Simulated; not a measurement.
# BiPt3: candidate structures, part 3 of 3

2 trial structures of BiPt3 are relaxed, then compared.

DFT PBE, scalar-relativistic, plane waves, PAW. The steps go on from the part before.

## (8) Relaxing cell and atoms (candidate B)

The input, input.yaml:

```yaml
crystal:
  lattice:
    - [4.186495, 0.0, 0.0]
    - [0.0, 4.186495, 0.0]
    - [0.0, 0.0, 4.186495]
  atoms:
    - { symbol: Bi, position: [0.0, 0.0, 0.0] }
    - { symbol: Pt, position: [0.0, 0.5, 0.5] }
    - { symbol: Pt, position: [0.5, 0.0, 0.5] }
    - { symbol: Pt, position: [0.5, 0.5, 0.0] }
basis:
  ecutwfc: 420
kpoints:
  mp_grid: { grid: [12, 12, 12] }
hamiltonian:
  xc: pbe
scf:
  occupations: { method: gaussian, width: 0.1 }
output:
  forces: true
  stress: true
  eigenvalues: true
relax:
  adjacent_minimum: "off"
  f_tol: 0.01
  max_steps: 80
  cell: { stress_tol: 0.05 }
```

Started as:

```sh
$ dft run input.yaml --threads 1 --pin off --max-ram 2560MiB --backend cpu --events-out ev --progress --plain --runs-dir out
```

What it wrote:

```text
Warning: RAYON_NUM_THREADS=1 ignored (pool sized by the plan → 1); use --threads N
Engine: dft, aarch64-unknown-linux-gnu
Pseudopotentials: kind: paw
Pseudopotential: Bi, paw, valence charge 15, recommended cutoff 420 eV (normal), Bi.paw
Pseudopotential: Pt, paw, valence charge 18, recommended cutoff 420 eV (normal), Pt.paw
Functional definition: PBE
  parameter kappa = 0.804
  parameter beta = 0.06672455060314922
  exchange = pbe_x(kappa = kappa, mu = beta*pi^2/3)
  correlation = pbe_c(beta = beta)
Crystal: 4 atoms, lattice volume = 73.376 Å³
Basis set: ecut = 420 eV, 1365 PW (Γ), exchange–correlation on 60×60×60 points (8 copies of the dense FFT grid, shifted against one another)
Bands: 42, of which v1, the nominal top of the filled ones, is band 35 counted from 1 (34 counted from 0)
Symmetry: 48 space group operations
Space group: Pm-3m (ITA 221), of the structure as read, at distance tolerance 4.2e-5 Å
k-points: 84 of 1728
Non-local potential: Bi, projectors of the file, l = 0: 2, l = 1: 2, l = 2: 2, l = 3: 2
Non-local potential: Pt, projectors of the file, l = 0: 3, l = 1: 2, l = 2: 2, l = 3: 1
PAW form: soft (Blöchl's): semilocal exchange-correlation on the pseudo side does not see the compensation charge
PAW one-centre angular grid: Bi, 590 points (default); XC on 64 Gauss nodes
PAW one-centre angular grid: Pt, 590 points (default); XC on 64 Gauss nodes
Initial density: superposition of atomic densities (neutral atoms: chi_scale 0, normalization atom), corrected by the library's trained network
Initial wavefunctions: pseudopotential atomic-orbital guess
Functional: x = pbe(κ = 0.804, μ = 0.2195149727645171), c = pbe(β = 0.06672455060314922)
SCF iter   1: F=—  HF=-49965.482497 eV  |F-HF|=—  |Δ(HF+E_count)|=         —  Δρ=4.08e-3  dr2=5.79e-3  ethr=1.77e-3  ⟨swp⟩=5.7  Hψ=12991  notcnv=0  defer=28
preconditioner: auto → Kerker (q_TF=auto, 2.700 Å⁻¹)  [metal: Δε(μ)=0.013 eV  Ē_g=12.570 eV  σ=0.100 eV  W_gap=0.07  n_scr=26 (ndim 8)  ℏωp=29.1 eV  f_vac=0.000  D(μ)=3.77/eV (n_scr^D=32)]
SCF iter   2: F=—  HF=-49965.483994 eV  |F-HF|=—  |Δ(HF+E_count)|=   1.50e-3  Δρ=2.34e-3  dr2=2.47e-3  ethr=8.39e-6  ⟨swp⟩=2.0  Hψ=5169  notcnv=0  defer=28
SCF iter   3: F=—  HF=-49965.484028 eV  |F-HF|=—  |Δ(HF+E_count)|=   3.33e-5  Δρ=3.27e-4  dr2=1.51e-4  ethr=3.58e-6  ⟨swp⟩=2.4  Hψ=5033  notcnv=0  defer=28
SCF iter   4: F=—  HF=-49965.483998 eV  |F-HF|=—  |Δ(HF+E_count)|=   2.99e-5  Δρ=8.37e-5  dr2=1.18e-5  ethr=2.18e-7  ⟨swp⟩=2.2  Hψ=4532  notcnv=0  defer=28
SCF iter   5: F=—  HF=-49965.483959 eV  |F-HF|=—  |Δ(HF+E_count)|=   3.90e-5  Δρ=3.36e-5  dr2=8.39e-7  ethr=1.71e-8  ⟨swp⟩=2.2  Hψ=4937  notcnv=0  defer=28
SCF iter   6: F=-49965.483959 eV  HF=-49965.483959 eV  |F-HF|=3.96e-9  |Δ(HF+E_count)|=   1.43e-7  Δρ=6.60e-6  dr2=2.79e-8  ethr=1.45e-10  ⟨swp⟩=9.3  Hψ=17093  notcnv=0
SCF 1 converged in 6 iterations: F = -49965.483959 eV  dr2 = 2.79e-8
relax step   1: F+E_penalty+E_count = -49965.48395852 eV  Δ(F+E_penalty+E_count) = +0.000e0 eV  max|allowed force component| = 6.732e-29 eV/Å  Δτ_max = 0.0000 Å  P = -1.132 GPa  Ω = 73.376 Å³  (6 SCF iters, dr2 threshold 1.00e-7 eV, accepted)
Crystal: 4 atoms, lattice volume = 71.520 Å³
Initial density: handed on by an earlier stage of this run
Initial wavefunctions: those handed on with the density
iter 1 solved again at ethr=3.99e-6 eV; its pass at ethr=3.10e-3 eV (dr2=2.76e-3 eV) is discarded
SCF iter   1: F=—  HF=-49965.474273 eV  |F-HF|=—  |Δ(HF+E_count)|=         —  Δρ=1.68e-3  dr2=2.78e-3  ethr=3.99e-6  ⟨swp⟩=1.9  Hψ=15854  notcnv=0
preconditioner: auto → Kerker (q_TF=auto, 2.712 Å⁻¹)  [metal: Δε(μ)=0.006 eV  Ē_g=12.761 eV  σ=0.100 eV  W_gap=0.04  n_scr=26 (ndim 8)  ℏωp=29.5 eV  f_vac=0.000  D(μ)=3.76/eV (n_scr^D=32)]
SCF iter   2: F=—  HF=-49965.473873 eV  |F-HF|=—  |Δ(HF+E_count)|=   4.00e-4  Δρ=9.55e-4  dr2=9.26e-4  ethr=3.99e-6  ⟨swp⟩=1.0  Hψ=3528  notcnv=0
SCF iter   3: F=—  HF=-49965.473694 eV  |F-HF|=—  |Δ(HF+E_count)|=   1.79e-4  Δρ=1.54e-4  dr2=2.80e-5  ethr=1.34e-6  ⟨swp⟩=2.0  Hψ=4393  notcnv=0
SCF iter   4: F=—  HF=-49965.473657 eV  |F-HF|=—  |Δ(HF+E_count)|=   3.69e-5  Δρ=4.21e-5  dr2=2.32e-6  ethr=4.06e-8  ⟨swp⟩=2.3  Hψ=5280  notcnv=0
iter 5 did not close the SCF: its close was put off for the readings that it lacked (scf_convergence_deferred on its scf_iter line)
SCF iter   5: F=-49965.473656 eV  HF=-49965.473656 eV  |F-HF|=1.13e-7  |Δ(HF+E_count)|=   5.33e-7  Δρ=1.34e-5  dr2=1.77e-7  ethr=3.37e-9  ⟨swp⟩=2.3  Hψ=4834  notcnv=0
SCF iter   6: F=-49965.473656 eV  HF=-49965.473656 eV  |F-HF|=1.08e-9  |Δ(HF+E_count)|=   5.16e-8  Δρ=3.89e-6  dr2=9.12e-9  ethr=2.57e-10  ⟨swp⟩=3.0  Hψ=13237  notcnv=0
SCF 2 converged in 6 iterations: F = -49965.473656 eV  dr2 = 9.12e-9
relax step   2: F+E_penalty+E_count = -49965.47365633 eV  Δ(F+E_penalty+E_count) = +1.030e-2 eV  max|allowed force component| = 7.284e-29 eV/Å  Δτ_max = 0.0000 Å  P = +3.150 GPa  Ω = 71.520 Å³  energy of the carried Pulay correction = +7.211e-4 eV  (6 SCF iters, dr2 threshold 4.00e-7 eV, rejected (line search))
Crystal: 4 atoms, lattice volume = 72.876 Å³
iter 1 solved again at ethr=2.14e-6 eV; its pass at ethr=3.10e-3 eV (dr2=1.48e-3 eV) is discarded
SCF iter   1: F=—  HF=-49965.486357 eV  |F-HF|=—  |Δ(HF+E_count)|=         —  Δρ=1.22e-3  dr2=1.53e-3  ethr=2.14e-6  ⟨swp⟩=2.2  Hψ=16578  notcnv=0
preconditioner: auto → Kerker (q_TF=auto, 2.704 Å⁻¹)  [metal: Δε(μ)=0.009 eV  Ē_g=12.616 eV  σ=0.100 eV  W_gap=0.05  n_scr=26 (ndim 8)  ℏωp=29.2 eV  f_vac=0.000  D(μ)=3.76/eV (n_scr^D=32)]
SCF iter   2: F=—  HF=-49965.486141 eV  |F-HF|=—  |Δ(HF+E_count)|=   2.17e-4  Δρ=6.97e-4  dr2=5.07e-4  ethr=2.14e-6  ⟨swp⟩=1.0  Hψ=3528  notcnv=0
SCF iter   3: F=—  HF=-49965.486044 eV  |F-HF|=—  |Δ(HF+E_count)|=   9.70e-5  Δρ=1.12e-4  dr2=1.67e-5  ethr=7.35e-7  ⟨swp⟩=2.1  Hψ=4380  notcnv=0
SCF iter   4: F=—  HF=-49965.486007 eV  |F-HF|=—  |Δ(HF+E_count)|=   3.63e-5  Δρ=3.07e-5  dr2=1.31e-6  ethr=2.42e-8  ⟨swp⟩=2.3  Hψ=4959  notcnv=0
SCF iter   5: F=—  HF=-49965.486001 eV  |F-HF|=—  |Δ(HF+E_count)|=   6.41e-6  Δρ=8.07e-6  dr2=6.73e-8  ethr=1.90e-9  ⟨swp⟩=2.1  Hψ=4632  notcnv=0
SCF iter   6: F=—  HF=-49965.486001 eV  |F-HF|=—  |Δ(HF+E_count)|=   1.43e-8  Δρ=2.68e-6  dr2=4.59e-9  ethr=9.76e-11  ⟨swp⟩=2.1  Hψ=5398  notcnv=0
SCF iter   7: F=—  HF=-49965.486001 eV  |F-HF|=—  |Δ(HF+E_count)|=  2.91e-10  Δρ=6.02e-7  dr2=3.36e-10  ethr=6.65e-12  ⟨swp⟩=2.0  Hψ=4741  notcnv=0
SCF iter   8: F=-49965.486001 eV  HF=-49965.486001 eV  |F-HF|=2.18e-11  |Δ(HF+E_count)|=  2.18e-11  Δρ=1.83e-7  dr2=3.08e-11  ethr=1.00e-12  ⟨swp⟩=5.0  Hψ=13245  notcnv=0
SCF 3 converged in 8 iterations: F = -49965.486001 eV  dr2 = 3.08e-11
relax step   3: F+E_penalty+E_count = -49965.48600100 eV  Δ(F+E_penalty+E_count) = -2.042e-3 eV  max|allowed force component| = 6.804e-30 eV/Å  Δτ_max = 0.0000 Å  P = -0.045 GPa  Ω = 72.876 Å³  energy of the carried Pulay correction = +1.925e-4 eV  (8 SCF iters, accepted)
Initial wavefunctions: pseudopotential atomic-orbital guess (no wavefunctions were taken with the density)
iter 1 solved again at ethr=1.50e-8 eV; its pass at ethr=3.10e-3 eV (dr2=1.04e-5 eV) is discarded
SCF iter   1: F=—  HF=-49965.485832 eV  |F-HF|=—  |Δ(HF+E_count)|=         —  Δρ=1.64e-5  dr2=3.53e-8  ethr=1.50e-8  ⟨swp⟩=4.4  Hψ=24131  notcnv=0
preconditioner: auto → Kerker (q_TF=auto, 2.704 Å⁻¹)  [metal: Δε(μ)=0.010 eV  Ē_g=12.616 eV  σ=0.100 eV  W_gap=0.06  n_scr=26 (ndim 8)  ℏωp=29.2 eV  f_vac=0.000  D(μ)=3.76/eV (n_scr^D=32)]
SCF iter   2: F=—  HF=-49965.485808 eV  |F-HF|=—  |Δ(HF+E_count)|=   2.47e-5  Δρ=8.47e-6  dr2=8.41e-9  ethr=5.11e-11  ⟨swp⟩=2.2  Hψ=6409  notcnv=0
SCF iter   3: F=—  HF=-49965.485808 eV  |F-HF|=—  |Δ(HF+E_count)|=   3.80e-9  Δρ=8.06e-7  dr2=9.32e-11  ethr=1.22e-11  ⟨swp⟩=2.7  Hψ=6437  notcnv=0
iter 4 did not close the SCF: its close was put off for the readings that it lacked (scf_convergence_deferred on its scf_iter line)
SCF iter   4: F=-49965.485808 eV  HF=-49965.485808 eV  |F-HF|=7.28e-12  |Δ(HF+E_count)|=  1.53e-10  Δρ=1.37e-7  dr2=5.33e-12  ethr=1.00e-12  ⟨swp⟩=1.0  Hψ=3528  notcnv=0
iter 5 did not close the SCF: its close was put off for the readings that it lacked (scf_convergence_deferred on its scf_iter line)
SCF iter   5: F=-49965.485808 eV  HF=-49965.485808 eV  |F-HF|=0.00e0  |Δ(HF+E_count)|=    0.00e0  Δρ=2.89e-8  dr2=4.60e-13  ethr=1.00e-12  ⟨swp⟩=1.0  Hψ=3528  notcnv=0
iter 6 did not close the SCF: its close was put off for the readings that it lacked (scf_convergence_deferred on its scf_iter line)
SCF iter   6: F=-49965.485808 eV  HF=-49965.485808 eV  |F-HF|=0.00e0  |Δ(HF+E_count)|=    0.00e0  Δρ=7.44e-9  dr2=5.42e-14  ethr=1.00e-12  ⟨swp⟩=1.0  Hψ=3528  notcnv=0
iter 7 did not close the SCF: its close was put off for the readings that it lacked (scf_convergence_deferred on its scf_iter line)
SCF iter   7: F=-49965.485808 eV  HF=-49965.485808 eV  |F-HF|=1.46e-11  |Δ(HF+E_count)|=  1.46e-11  Δρ=2.54e-9  dr2=6.31e-15  ethr=1.00e-12  ⟨swp⟩=1.0  Hψ=3528  notcnv=0
SCF iter   8: F=-49965.485808 eV  HF=-49965.485808 eV  |F-HF|=0.00e0  |Δ(HF+E_count)|=  1.46e-11  Δρ=7.60e-10  dr2=2.62e-16  ethr=1.00e-12  ⟨swp⟩=1.1  Hψ=7400  notcnv=0
SCF 4 converged in 8 iterations: F = -49965.485808 eV  dr2 = 2.62e-16
relax step   4: F+E_penalty+E_count = -49965.48580765 eV  Δ(F+E_penalty+E_count) = +1.933e-4 eV  max|allowed force component| = 1.440e-29 eV/Å  Δτ_max = 0.0000 Å  P = -0.043 GPa  Ω = 72.876 Å³  stress off target by 4.31e-2 GPa  SCF on the basis re-selected at this cell (its energy is not comparable with the rows above)  (8 SCF iters)
basis re-selected at this cell: Δ(F+E_penalty+E_count) = +1.933e-4 eV, ΔP = +0.002 GPa vs the last step (what re-selecting the basis moved, of the pressure what is left beyond the Pulay correction that the steps carried, after the strain that the cell walked since its last selection, with what the two solves' SCF thresholds leave and, on support functions, any second-order correction that the steps lacked; it is no measure of the basis error at this ecutwfc). This SCF's stress stands 4.31e-2 GPa from its target on what of the cell is left free (relax.cell.stress_tol is 5.00e-2 GPa) and its largest allowed force component is 1.44e-29 eV/Å (relax.f_tol is 1.00e-2 eV/Å): within both
SCF converged after 8 iterations
Free energy (F): -49965.485808 eV
Harris-Foulkes:  -49965.485808 eV  (|F-HF|=0.00e0)
Internal energy: -49965.466999 eV  (E = F + TS)
E sigma→0 (E₀):  -49965.476404 eV
Entropy (-TS):   -0.018808 eV (-4.702 meV/atom)
Fermi energy:    19.664848 eV
--- Per-component energies (eV) ---
  E_band       = -539.067964
  E_kinetic    = 2218.084799
  E_local      = -6189.437045  (includes V_loc(G=0)·N_el)
  E_nonlocal   = 1165.676341
  E_hartree    = 2237.337680
  E_xc         = -936.288185
  E_vxc        = -1052.307083  (∫ρ·V_xc dr)
  E_paw        = -39028.158233  (= ΣΔE_a)
  E_vpaw       = -1155.760451  (= ΣTr[D̂ρ^β])
  E_aug_tail   = 0.000115  (compensation charges beyond the density's cutoff)
  E_ewald      = -9432.682471
  E_smearing   = -0.018808  (= −TS)
  E_closure    = 0.000000  (closes the sum)
  Σ components = -49965.485808   (vs F -49965.485808, Δ=0.00e0)
--- Forces (eV/Å), atoms counted from 1 ---
  atom   1  Bi    -0.00000000    -0.00000000     0.00000000
  atom   2  Pt     0.00000000    -0.00000000    -0.00000000
  atom   3  Pt    -0.00000000     0.00000000     0.00000000
  atom   4  Pt    -0.00000000     0.00000000    -0.00000000
  max |Σ_I F_I| component: 3.50e-29 eV/Å
--- Stress (GPa, compression-positive) ---
       -0.043092      -0.000000      -0.000000
       -0.000000      -0.043092       0.000000
       -0.000000       0.000000      -0.043092
  P = ⅓ Tr σ = -0.0431 GPa (-0.431 kbar)
--- Band table (eV; the first three rows and the last of 84) ---
  k-point 0: bands = ["-78.4568", "-78.4439", "-78.4439", "-32.7806", "-32.7806", "-32.7806", "-32.7001", "-32.7001", "-32.7001", "-32.6144", "-32.6144", "-32.6144", "-3.6423", "-3.6423", "-3.6273", "-3.6273", "-3.6273", "6.3947", "13.2829", "14.6514", "14.6514", "14.8079", "14.8079", "14.8079", "17.2813", "17.2813", "17.2813", "17.7351", "17.7351", "17.7351", "18.4236", "18.4236", "18.9083", "19.1039", "19.5697", "19.5697", "19.5697", "24.8099", "24.8099", "26.3855", "26.3855", "26.3855"]
  k-point 1: bands = ["-78.4566", "-78.4441", "-78.4439", "-32.7791", "-32.7791", "-32.7782", "-32.7005", "-32.7005", "-32.7002", "-32.6171", "-32.6156", "-32.6156", "-3.6416", "-3.6401", "-3.6272", "-3.6268", "-3.6268", "6.4487", "13.3129", "14.5544", "14.7103", "14.8126", "14.8126", "14.8243", "16.9706", "16.9706", "17.1995", "17.2514", "18.0472", "18.0472", "18.3940", "18.4191", "19.0432", "19.4519", "19.5699", "19.5864", "19.5864", "24.5711", "24.7914", "26.4316", "26.4316", "26.7805"]
  k-point 2: bands = ["-78.4560", "-78.4446", "-78.4439", "-32.7748", "-32.7748", "-32.7710", "-32.7018", "-32.7018", "-32.7005", "-32.6250", "-32.6188", "-32.6188", "-3.6398", "-3.6342", "-3.6269", "-3.6253", "-3.6253", "6.6050", "13.3355", "14.2771", "14.8170", "14.8170", "14.8710", "14.8831", "16.6123", "16.6123", "16.6260", "17.1681", "18.2554", "18.2751", "18.2751", "18.3978", "18.8714", "19.5704", "19.8044", "19.8044", "20.0025", "24.4608", "24.7388", "26.4192", "26.4192", "27.5219"]
  k-point 83: bands = ["-78.4481", "-78.4481", "-78.4481", "-32.8056", "-32.7800", "-32.7800", "-32.7800", "-32.6447", "-32.6447", "-32.6447", "-32.6075", "-32.6075", "-3.6405", "-3.6405", "-3.6405", "-3.5959", "-3.5959", "7.8511", "14.1065", "14.1065", "14.1065", "15.7814", "15.7814", "15.7814", "16.1963", "16.1963", "16.1963", "17.2986", "17.2986", "17.2986", "17.7059", "17.7059", "18.1929", "19.1508", "19.1944", "19.1944", "19.1944", "22.5111", "22.5111", "22.5111", "30.6861", "30.6861"]
--- Relaxed structure (3 steps of the walk, 2 accepted, 1 SCFs on fresh bases) ---
  F+E_penalty+E_count = -49965.48580765 eV   max|allowed force component| = 1.440e-29 eV/Å   (the final SCF, on the basis selected at the relaxed cell)
  cell:  # Å, volume = 72.8755 Å³
    - [4.176962725330377, -8.024708101613482e-35, 0.0]
    - [-8.024708101613482e-35, 4.176962725330377, 1.6049416203226965e-35]
    - [9.62964972193618e-35, -1.6049416203226965e-35, 4.176962725330377]
  atoms:
    - { symbol: Bi, position: [3.0072389649141537e-47, 2.1791586702276477e-48, 1.3074952021365886e-48] }
    - { symbol: Pt, position: [-2.1399490651353164e-46, 0.5, 0.5] }
    - { symbol: Pt, position: [0.5, 3.9226163076490586e-48, 0.5] }
    - { symbol: Pt, position: [0.5, 0.5, -2.179305525491424e-48] }
```

Wall time 58 s (1 thread of Arm Neoverse V1, shared host); peak memory 0.47 GiB.

Relaxation path:

| step | E - E(step 1) (eV/cell) | largest force component (eV/Å) | pressure (GPa) | volume (Å³) |
| --- | --- | --- | --- | --- |
| 1 | 0.0000 | 0.0000 | -1.13 | 73.38 |
| 2 | 0.0103 | 0.0000 | 3.15 | 71.52 |
| 3 | -0.0020 | 0.0000 | -0.05 | 72.88 |
| 4 | -0.0018 | 0.0000 | -0.04 | 72.88 |

Step 1 is the start. Step 4 repeats the geometry before it on a plane-wave basis chosen anew for that cell, so its energy need not be comparable with the rows above. Step 2 was tried and not accepted.

|  | before | after | change |
| --- | --- | --- | --- |
| a (Å) | 4.186 | 4.177 | -0.2 % |
| b (Å) | 4.186 | 4.177 | -0.2 % |
| c (Å) | 4.186 | 4.177 | -0.2 % |
| volume (Å³/atom) | 18.34 | 18.22 | -0.7 % |
| shortest distance (Å) | 2.960 | 2.954 | -0.2 % |
| space group (0.01 Å) | Pm-3m | Pm-3m | same |

The run keeps the 48 symmetry operations of the start, so it could not have lowered the symmetry.

## (9) Changed: occupations.method methfessel_paxton, dr2_threshold 1.0e-06

The input, input.yaml:

```yaml
crystal:
  lattice:
    - [4.1769627253, 0.0, 0.0]
    - [0.0, 4.1769627253, 0.0]
    - [0.0, 0.0, 4.1769627253]
  atoms:
    - { symbol: Bi, position: [0.0, 0.0, 0.0] }
    - { symbol: Pt, position: [0.0, 0.5, 0.5] }
    - { symbol: Pt, position: [0.5, 0.0, 0.5] }
    - { symbol: Pt, position: [0.5, 0.5, 0.0] }
basis:
  ecutwfc: 420
kpoints:
  mp_grid: { grid: [12, 12, 12] }
hamiltonian:
  xc: pbe
scf:
  occupations: { method: methfessel_paxton, width: 0.1 }
  convergence: { dr2_threshold: 1.0e-06 }
output:
  forces: true
  eigenvalues: true
  stress: true
```

Started as:

```sh
$ dft run input.yaml --threads 1 --pin off --max-ram 2560MiB --backend cpu --events-out ev --progress --plain --runs-dir out
```

What it wrote, shortened:

```text
Warning: scf.convergence.dr2_threshold = 1e-6 eV is looser than this run's default, which is 1e-7 eV or tighter. The error in the forces grows as the threshold's square root, so leave the key out unless less accurate forces are enough
Warning: output.stress: scf.convergence.dr2_threshold = 1e-6 eV is looser than the 4e-10 eV advised for a printed stress (1e-10 eV for each atom of the cell: 4). What an SCF threshold leaves in a stress goes as its square root, and in the free energy as the threshold itself, and one [...]
Warning: RAYON_NUM_THREADS=1 ignored (pool sized by the plan → 1); use --threads N
[...]
[... 1 set-up line as earlier in the session ...]
[...]
Free energy (F): -49965.476397 eV
[...]
E sigma→0 (E₀):  -49965.475761 eV
Entropy (-TS):   -0.002545 eV (-0.636 meV/atom)
Fermi energy:    19.666307 eV
[...]
--- Forces (eV/Å), atoms counted from 1 ---
  atom   1  Bi    -0.00000000    -0.00000000     0.00000000
  atom   2  Pt     0.00000000     0.00000000     0.00000000
  atom   3  Pt     0.00000000    -0.00000000    -0.00000000
  atom   4  Pt    -0.00000000     0.00000000     0.00000000
[...]
--- Stress (GPa, compression-positive) ---
       -0.040968      -0.000000       0.000000
       -0.000000      -0.040968       0.000000
        0.000000       0.000000      -0.040968
  P = ⅓ Tr σ = -0.0410 GPa (-0.410 kbar)
--- Band table (eV; the first three rows and the last of 84) ---
[...]
```

It took 12 s on 1 thread of Arm Neoverse V1, shared host; peak memory 0.45 GiB.

| run | ending | energy change | pressure (GPa) | gap (eV) | force (eV/Å) | cycles | time |
| --- | --- | --- | --- | --- | --- | --- | --- |
| step 8 | converged | 0 | 0.0 | 0.00 | 0.00 | - | 58 s |
| variant | converged | +0.2 meV/atom (σ→0) | 0.0 | 0.00 | 0.00 | 5 | 12 s |

Changing the smearing and convergence setting leaves the energy as it was (+0.2 meV/atom).

## (10) Results

The summary covers parts 1 to 3.

Formation energies count from the elements, computed with the same settings in runs not shown here.

```
candidate                                                              start  space group at the end  atoms  volume (Å³/atom)  energy above the lowest (meV/atom)  gap on the mesh (eV)  formation energy (eV/atom)
        A  structure listed in a database for this formula (I4/mmm, No. 139)                  I4/mmm      4             18.26                                 0.0                  0.00                      +0.024
        B   structure listed in a database for this formula (Pm-3m, No. 221)                   Pm-3m      4             18.22                                 7.4                  0.00                      +0.032
```

In words: A (I4/mmm) is lowest, 7 meV/atom under B. The ranking holds among these candidates alone. The lowest formation energy here, +0.02 eV/atom, is positive, so the elements lie lower than the structures tried; another structure of the compound can lie lower. Spin-orbit coupling is left out for Bi, Pt.
